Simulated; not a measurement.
Program: an electronic-structure code.

input.yaml

```yaml
crystal:
  lattice:
    - [5.517331, 0.0, 0.0]
    - [-2.758665, 13.274288, 0.0]
    - [0.0, 0.0, 15.325378]
  atoms:
    - { symbol: Mo, position: [0.8767996, 0.7535991, 0.0773995] }
    - { symbol: Mo, position: [0.53800865, 0.12840104, 0.13250111] }
    - { symbol: S, position: [0.1521089, 0.6375511, 0.0895477] }
    - { symbol: S, position: [0.24097639, 0.17478122, 0.04376039] }
    - { symbol: S, position: [0.1840376, 0.07905126, 0.21471241] }
    - { symbol: S, position: [0.2681569, 0.8696471, 0.0652512] }
    - { symbol: Mo, position: [0.4110937, 0.76425956, 0.17849711] }
    - { symbol: Mo, position: [0.07933494, 0.23973547, 0.17797597] }
    - { symbol: S, position: [0.65007167, 0.6368905, 0.17825396] }
    - { symbol: S, position: [0.78704813, 0.2810808, 0.07591436] }
    - { symbol: S, position: [0.74311443, 0.17266517, 0.2721257] }
    - { symbol: S, position: [0.77001817, 0.89349865, 0.15649971] }
    - { symbol: Mo, position: [0.90585178, 0.77394071, 0.25056099] }
    - { symbol: Mo, position: [0.62737585, 0.32250529, 0.21580975] }
    - { symbol: S, position: [0.17289827, 0.65995771, 0.29588569] }
    - { symbol: S, position: [0.36593298, 0.40195304, 0.12951656] }
    - { symbol: S, position: [0.30779084, 0.29696331, 0.31205621] }
    - { symbol: S, position: [0.28100444, 0.88164255, 0.27644454] }
    - { symbol: In, position: [1.02301866, 0.48966558, 0.20834974], spin: 1.0 }
magnetization:
  spin_polarized: true
basis:
  ecutwfc: 420.0
kpoints:
  mp_grid: { grid: [3, 1, 1] }
hamiltonian:
  xc: pbe
  dispersion: d3bj
  pseudopotentials: { kind: paw, paw: { folder: soft_1 } }
scf:
  occupations: { method: gaussian, width: 0.05 }
  lower_state_search: "off"
  max_iter: 77
neb:
  images: 3
  f_tol: 0.03
  initial_path: idpp
  max_iterations: 8
  constraints: [{ sites: [0, 2, 5] }]
  final_atoms:
    - { symbol: Mo, position: [0.87679946, 0.75359912, 0.07739949] }
    - { symbol: Mo, position: [0.56924966, 0.17639143, 0.12046415] }
    - { symbol: S, position: [0.15210887, 0.63755116, 0.08954774] }
    - { symbol: S, position: [0.28824274, 0.23998311, 0.03351342] }
    - { symbol: S, position: [0.19653344, 0.08881889, 0.17302181] }
    - { symbol: S, position: [0.26815681, 0.86964709, 0.06525125] }
    - { symbol: Mo, position: [0.41277931, 0.77198981, 0.17810473] }
    - { symbol: Mo, position: [0.1003562, 0.25392255, 0.17771662] }
    - { symbol: S, position: [0.65545363, 0.64580565, 0.18457412] }
    - { symbol: S, position: [0.83208682, 0.33196344, 0.08892415] }
    - { symbol: S, position: [0.75100798, 0.16962592, 0.26115332] }
    - { symbol: S, position: [0.77189542, 0.89757063, 0.14941495] }
    - { symbol: Mo, position: [0.90889964, 0.78711756, 0.25126511] }
    - { symbol: Mo, position: [0.64362333, 0.3307894, 0.23451879] }
    - { symbol: S, position: [0.18117771, 0.67965029, 0.30188212] }
    - { symbol: S, position: [0.38460349, 0.42237753, 0.16121764] }
    - { symbol: S, position: [0.29728594, 0.28658317, 0.32064333] }
    - { symbol: S, position: [0.27850847, 0.90074018, 0.26685455] }
    - { symbol: In, position: [1.01301981, 0.50738867, 0.22157688] }
  order_check: false
  n_images: 5
```

Launched with:

```bash
$ dft run input.yaml --threads 4 --pin off --max-ram 10240MiB --backend cpu --events-out ev --progress --plain --runs-dir out
```

Question: Does this input run?

Answer: The input was rejected before any iteration.

```
Error: YAML parse error: error: line 67 column 3: unknown field `n_images`, expected one of images, spring, climbing, order_check, relax_end_points, f_tol, exx_force_gate, max_iterations, max_displacement, density_extrapolation, optimiser, initial_path, freeze_fraction, magnetization_jump, magnetization_bend, levels_near_fermi, parallel_images, constraints, final_atoms
  --> <input>:67:3
   |
65 |     - { symbol: In, position: [1.01301981, 0.50738867, 0.22157688] …
66 |   order_check: false
67 |   n_images: 5
   |   ^ unknown field `n_images`, expected one of images, spring, climbing, order_check, relax_end_points, f_tol, exx_force_gate, max_iterations, max_displacement, density_extrapolation, optimiser, initial_path, freeze_fraction, magnetization_jump, magnetization_bend, levels_near_fermi, parallel_images, constraints, final_atoms
68 | checkpoint: { write: ck, compress: false, write_wavefunctions: fals…
```

Run time: the PBE-D3(BJ) path search behind this (19 atoms in its input) lasted 0.02 s of wall time on 4 threads of Arm Neoverse V2. The host was shared, so the time is rough. The program was a development build.
